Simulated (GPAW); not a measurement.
# TlBi (Pm-3m) in GPAW: convergence with k mesh

Aim: find how far k mesh must go before the results for TlBi settle, at r2SCAN. This setting moves, with any that are tied to it; all else stays.

Program: GPAW 26.7.0. These are calculated values, not measurements. Logs are shortened: lines on timing, memory, paths and dates and some standing lists are left out, and cuts for length are marked. The log counts tension as positive stress, the text compression.

## 1. Starting point

Symmetry: Pm-3m, No. 221, cubic system. Conventional cell: a = 3.992 Å, b = 3.992 Å, c = 3.992 Å, α = 90.00°, β = 90.00°, γ = 90.00°. Bi (site symmetry m-3m) has 8 Tl at 3.46 Å as nearest neighbours. Tl (site symmetry m-3m) is surrounded by 8 Bi at 3.46 Å.

The cell comes from a database or a generator and needn't be the stable form of this composition.

## 2. With k mesh 2 × 2 × 2

run.py reads:

```python
from ase.dft.bandgap import bandgap
from ase.io import read, write
from ase.units import GPa
from gpaw import GPAW, PW

atoms = read('TlBi.xyz')

calc = GPAW(mode=PW(600),
            xc='MGGA_X_R2SCAN+MGGA_C_R2SCAN',
            kpts={'size': (2, 2, 2), 'gamma': True},
            occupations={'name': 'fermi-dirac', 'width': 0.05},
            nbands=24,
            convergence={'density': 1e-05, 'energy': 1e-05},
            maxiter=100,
            txt='gpaw.txt')
atoms.calc = calc
energy = atoms.get_potential_energy()
forces = atoms.get_forces()
stress = atoms.get_stress()
calc.write('gs.gpw')
write('result.traj', atoms)
print(f'Energy: {energy:.6f} eV')
print('Forces (eV/A):')
print(forces.round(4))
print('Stress (GPa):', (stress / GPa).round(3))
print('Fermi level:', round(calc.get_fermi_level(), 4), 'eV')
print(f'Gap: {bandgap(calc)[0]:.4f} eV, direct: {bandgap(calc, direct=True)[0]:.4f} eV')
```

TlBi.xyz reads:

```xyz
2
Lattice="3.9917090000 0.0000000000 0.0000000000 0.0000000000 3.9917090000 0.0000000000 0.0000000000 0.0000000000 3.9917090000" Properties=species:S:1:pos:R:3 pbc="T T T"
Bi     1.9958545000      1.9958545000      1.9958545000
Tl     0.0000000000      0.0000000000      0.0000000000
```

Potentials or basis: GPAW PAW data sets (gpaw-data 1.2.1), pw.

The run is started by

```console
$ OMP_NUM_THREADS=1 python run.py
```

gpaw.txt:

```text
__  _  _
 | _ |_)|_||  |
 |__||  | ||/\| - 26.7.0

Input parameters:
  mode=PW(ecut=600.0),
  convergence={'density': 1e-05, 'energy': 1e-05},
  kpts=MonkhorstPack(size=(2, 2, 2), gamma=True),
  maxiter=100,
  nbands=24,
  occupations=Occupations(name='fermi-dirac', width=0.05),
  xc=XC(name='MGGA_X_R2SCAN+MGGA_C_R2SCAN')

Diagonalizing LCAO Hamiltonian
Converting LCAO to pw mode
   .---------.
  /|         |
 * |         |
 | |   Bi    |
 | |         |
 | .---------.
 |/         /
 Tl--------*

Atoms  # Å, Bohr magnetons
|   | symbol |        x |        y |        z |    initial magnetic moments |
|---|--------|----------|----------|----------|-----------------------------|
| 0 |     Bi | 1.995855 | 1.995855 | 1.995855 | ( 0.0000,  0.0000,  0.0000) |
| 1 |     Tl | 0.000000 | 0.000000 | 0.000000 | ( 0.0000,  0.0000,  0.0000) |

Unit cell  # Å
| periodic |        x |        y |        z |  lengths |    angles |
|----------|----------|----------|----------|----------|-----------|
|      yes | 3.991709 | 0.000000 | 0.000000 | 3.991709 | 90.000000 |
|      yes | 0.000000 | 3.991709 | 0.000000 | 3.991709 | 90.000000 |
|      yes | 0.000000 | 0.000000 | 3.991709 | 3.991709 | 90.000000 |

Number of symmetries: 48
Symmetry operations  # r_c * U_cc + t_c -> r_c
|    | kind |            matrix            |
|----|------|------------------------------|
|  0 |  E   |  1, 0, 0,  0, 1, 0,  0, 0, 1 |
|  1 |  σ   |  1, 0, 0,  0, 1, 0,  0, 0,-1 |
|  2 |  σ   |  1, 0, 0,  0, 0, 1,  0, 1, 0 |
|  3 |  C4  |  1, 0, 0,  0, 0, 1,  0,-1, 0 |
|  4 |  C4  |  1, 0, 0,  0, 0,-1,  0, 1, 0 |
|  5 |  σ   |  1, 0, 0,  0, 0,-1,  0,-1, 0 |
|  6 |  σ   |  1, 0, 0,  0,-1, 0,  0, 0, 1 |
|  7 |  C2  |  1, 0, 0,  0,-1, 0,  0, 0,-1 |
|  8 |  σ   |  0, 1, 0,  1, 0, 0,  0, 0, 1 |
|  9 |  C2  |  0, 1, 0,  1, 0, 0,  0, 0,-1 |
| 10 |  C3  |  0, 1, 0,  0, 0, 1,  1, 0, 0 |
| 11 |  S6  |  0, 1, 0,  0, 0, 1, -1, 0, 0 |
| 12 |  S6  |  0, 1, 0,  0, 0,-1,  1, 0, 0 |
| 13 |  C3  |  0, 1, 0,  0, 0,-1, -1, 0, 0 |
| 14 |  C4  |  0, 1, 0, -1, 0, 0,  0, 0, 1 |
| 15 |  S4  |  0, 1, 0, -1, 0, 0,  0, 0,-1 |
| 16 |  C3  |  0, 0, 1,  1, 0, 0,  0, 1, 0 |
[... 137 lines left out ...]
  History deletion threshold: 6.0
  Fourier metric: weight=20.0, sigma=0.015

occupation numbers:
  Fermi-Dirac:
    width: 0.0500  # eV

poisson solver:
  ecut: 4800.0  # eV

xc functional:
  name: MGGA_X_R2SCAN+MGGA_C_R2SCAN with 2 nearest neighbor stencil

convergence criteria:
- Maximum integral of absolute [dens]ity change: 1e-05 electrons / valence electron
- Maximum [total energy] change in last 3 cyles: 1e-05 eV / valence electron
- Maximum integral of absolute [eigenst]ate change: 4e-08 eV^2 / valence electron
maximum number of iterations: 100

SCF iterations
|iter     | |      energy | eigst |  dens |
|---------|-|-------------|-------|-------|
|iter:   1| |  -45.069885 | -0.37 |       |
|iter:   2| |  -40.152024 | -1.33 | -1.51 |
|iter:   3| |  -40.158620 | -2.93 | -1.65 |
|iter:   4| |  -40.174713 | -2.78 | -1.73 |
|iter:   5| |  -40.196171 | -2.71 | -1.98 |
|iter:   6| |  -40.202111 | -3.15 | -2.35 |
|iter:   7| |  -40.201502 | -4.96 | -2.45 |
|iter:   8| |  -40.200838 | -4.87 | -2.56 |
|iter:   9| |  -40.200813 | -5.79 | -2.77 |
|iter:  10| |  -40.200626c| -5.24 | -2.89 |
|iter:  11| |  -40.200659c| -5.53 | -3.54 |
|iter:  12| |  -40.200640c| -6.49 | -3.90 |
|iter:  13| |  -40.200638c| -7.99c| -4.81 |
|iter:  14| |  -40.200637c| -8.42c| -5.53c|

Converged in 14 steps
Energy contributions relative to reference atoms: (reference = -1134893.363224)

Energy contributions:
  Kinetic:          22.970018
  Coulomb:         -21.250730
  Zero:             -1.369663
  External:          0.000000
  Xc:              -40.531466
  Entropy:          -0.037592
  Spinorbit:         0.000000
  ----------------------------
  Free energy:     -40.219433
  Extrapolated:    -40.200637

dipole moment: (-16.426385, -16.426385, -16.426385)  # |e|*Ang

Fermi level: 7.651
Eigenvalues  # (at kpt = [0.000, 0.000, 0.000])
| band index |      eig [eV] | occ [0-2] |
|------------|---------------|-----------|
|          0 |       -17.680 |     2.000 |
|        ... |               |           |
|          7 |        -5.157 |     2.000 |
|          8 |        -5.003 |     2.000 |
|          9 |        -5.003 |     2.000 |
|         10 |        -5.003 |     2.000 |
|         11 |         1.969 |     2.000 |
|         12 |         5.922 |     2.000 |
[... 9 lines left out ...]
|         22 |        18.780 |     0.000 |
|         23 |        19.140 |     0.000 |

No gap
No difference between direct/indirect transitions

Forces  # eV/Ang
|       x |        y |       z |
|---------|----------|---------|
| 0.00000 |  0.00000 | 0.00000 |  # Bi   0
| 0.00000 | -0.00000 | 0.00000 |  # Tl   1

Stress tensor  # eV/Ang^3
|        x |        y |        z |
|----------|----------|----------|
| 0.034249 | 0.000000 | 0.000000 |
| 0.000000 | 0.034249 | 0.000000 |
| 0.000000 | 0.000000 | 0.034249 |

# Writing to gs.gpw (mode='')
```

Run time: 20 s. Hardware: 1 thread of Arm Neoverse V1, shared host; peak memory 0.36 GiB.

What came out:

```yaml
Free_energy: -40.2194 eV
Pressure: -5.5 GPa
Band_gap_on_the_k_mesh: none (metal or under the smearing width)
```

## 3. With k mesh 3 × 3 × 3

run.py: that of step 2 with these lines changed.

```diff
@@ -9,3 +9,3 @@
             xc='MGGA_X_R2SCAN+MGGA_C_R2SCAN',
-            kpts={'size': (2, 2, 2), 'gamma': True},
+            kpts={'size': (3, 3, 3), 'gamma': True},
             occupations={'name': 'fermi-dirac', 'width': 0.05},
```

TlBi.xyz is that of step 2.

Potentials or basis: GPAW PAW data sets (gpaw-data 1.2.1), pw.

The run is started by

```console
$ OMP_NUM_THREADS=1 python run.py
```

Wall time 20 s (1 thread of Arm Neoverse V1, shared host); peak memory 0.36 GiB.

Results:

```yaml
Free_energy: -40.8163 eV
Pressure: -0.4 GPa
Band_gap_on_the_k_mesh: none (metal or under the smearing width)
```

## 4. With k mesh 4 × 4 × 4

run.py: that of step 3 with these lines changed.

```diff
@@ -9,3 +9,3 @@
             xc='MGGA_X_R2SCAN+MGGA_C_R2SCAN',
-            kpts={'size': (3, 3, 3), 'gamma': True},
+            kpts={'size': (4, 4, 4), 'gamma': True},
             occupations={'name': 'fermi-dirac', 'width': 0.05},
```

TlBi.xyz is that of step 3.

The run is started by

```console
$ OMP_NUM_THREADS=1 python run.py
```

Wall time 43 s (1 thread of Arm Neoverse V1, shared host); peak memory 0.37 GiB.

The run converged. Its results:

```yaml
Free_energy: -40.7399 eV
Pressure: -1.3 GPa
Band_gap_on_the_k_mesh: none (metal or under the smearing width)
```

## 5. With k mesh 5 × 5 × 5

run.py: that of step 4 with these lines changed.

```diff
@@ -9,3 +9,3 @@
             xc='MGGA_X_R2SCAN+MGGA_C_R2SCAN',
-            kpts={'size': (4, 4, 4), 'gamma': True},
+            kpts={'size': (5, 5, 5), 'gamma': True},
             occupations={'name': 'fermi-dirac', 'width': 0.05},
```

TlBi.xyz is that of step 4.

The run is started by

```console
$ OMP_NUM_THREADS=1 python run.py
```

Run time: 47 s. Hardware: 1 thread of Arm Neoverse V1, shared host; peak memory 0.37 GiB.

The run converged. Its results:

- Free energy: -40.5801 eV
- Pressure: -0.9 GPa
- Band gap on the k mesh: none (metal or under the smearing width)

## 6. With k mesh 6 × 6 × 6

run.py: that of step 5 with these lines changed.

```diff
@@ -9,3 +9,3 @@
             xc='MGGA_X_R2SCAN+MGGA_C_R2SCAN',
-            kpts={'size': (5, 5, 5), 'gamma': True},
+            kpts={'size': (6, 6, 6), 'gamma': True},
             occupations={'name': 'fermi-dirac', 'width': 0.05},
```

TlBi.xyz is that of step 5.

Potentials or basis: GPAW PAW data sets (gpaw-data 1.2.1), pw.

The run is started by

```console
$ OMP_NUM_THREADS=1 python run.py
```

It took 87 s on 1 thread of Arm Neoverse V1, shared host; peak memory 0.38 GiB.

It converged, with:

| Item | Value |
| --- | --- |
| Free energy | -40.7022 eV |
| Pressure | -1.3 GPa |
| Band gap on the k mesh | none (metal or under the smearing width) |

## 7. With k mesh 7 × 7 × 7

run.py: that of step 6 with these lines changed.

```diff
@@ -9,3 +9,3 @@
             xc='MGGA_X_R2SCAN+MGGA_C_R2SCAN',
-            kpts={'size': (6, 6, 6), 'gamma': True},
+            kpts={'size': (7, 7, 7), 'gamma': True},
             occupations={'name': 'fermi-dirac', 'width': 0.05},
```

TlBi.xyz is that of step 6.

The run is started by

```console
$ OMP_NUM_THREADS=1 python run.py
```

It took 80 s on 1 thread of Arm Neoverse V1, shared host; peak memory 0.38 GiB.

Results (log left out):

* Free energy: -40.6657 eV
* Pressure: -1.2 GPa
* Band gap on the k mesh: none (metal or under the smearing width)

## 8. With k mesh 9 × 9 × 9

run.py: that of step 7 with these lines changed.

```diff
@@ -9,3 +9,3 @@
             xc='MGGA_X_R2SCAN+MGGA_C_R2SCAN',
-            kpts={'size': (7, 7, 7), 'gamma': True},
+            kpts={'size': (9, 9, 9), 'gamma': True},
             occupations={'name': 'fermi-dirac', 'width': 0.05},
```

TlBi.xyz is that of step 7.

The run is started by

```console
$ OMP_NUM_THREADS=1 python run.py
```

Run time: 2.4 min. Hardware: 1 thread of Arm Neoverse V1, shared host; peak memory 0.4 GiB.

The run converged. Its results:

| Quantity | Value |
| --- | --- |
| Free energy | -40.6929 eV |
| Pressure | -1.3 GPa |
| Band gap on the k mesh | none (metal or under the smearing width) |

## 9. The series at a glance

| k mesh | energy less the tightest run, at zero smearing (meV/atom) | pressure (GPa) | SCF cycles | CPU time (s) | peak memory (GiB) |
| --- | --- | --- | --- | --- | --- |
| 2 × 2 × 2 | 243.30 | -5.49 | 14 | 20 | 0.36 |
| 3 × 3 × 3 | -60.70 | -0.41 | 14 | 20 | 0.36 |
| 4 × 4 × 4 | -22.59 | -1.35 | 14 | 43 | 0.37 |
| 5 × 5 × 5 | 59.71 | -0.94 | 15 | 47 | 0.37 |
| 6 × 6 × 6 | -5.88 | -1.29 | 15 | 87 | 0.38 |
| 7 × 7 × 7 | 14.44 | -1.16 | 14 | 80 | 0.38 |
| 9 × 9 × 9 | 0.00 | -1.30 | 15 | 150 | 0.4 |

Not settled before the last step: the energy (to 1 meV/atom), the pressure (to 0.1 GPa). Meshes of other sizes hit other points, so gaps and Fermi surfaces needn't settle smoothly. The tightest run that finished is the yardstick and may itself not be fully converged.

Caveats: the PAW data sets were made with another functional, which shifts forces and pressure a little; spin-orbit coupling is left out, which moves the levels of the heavy elements.
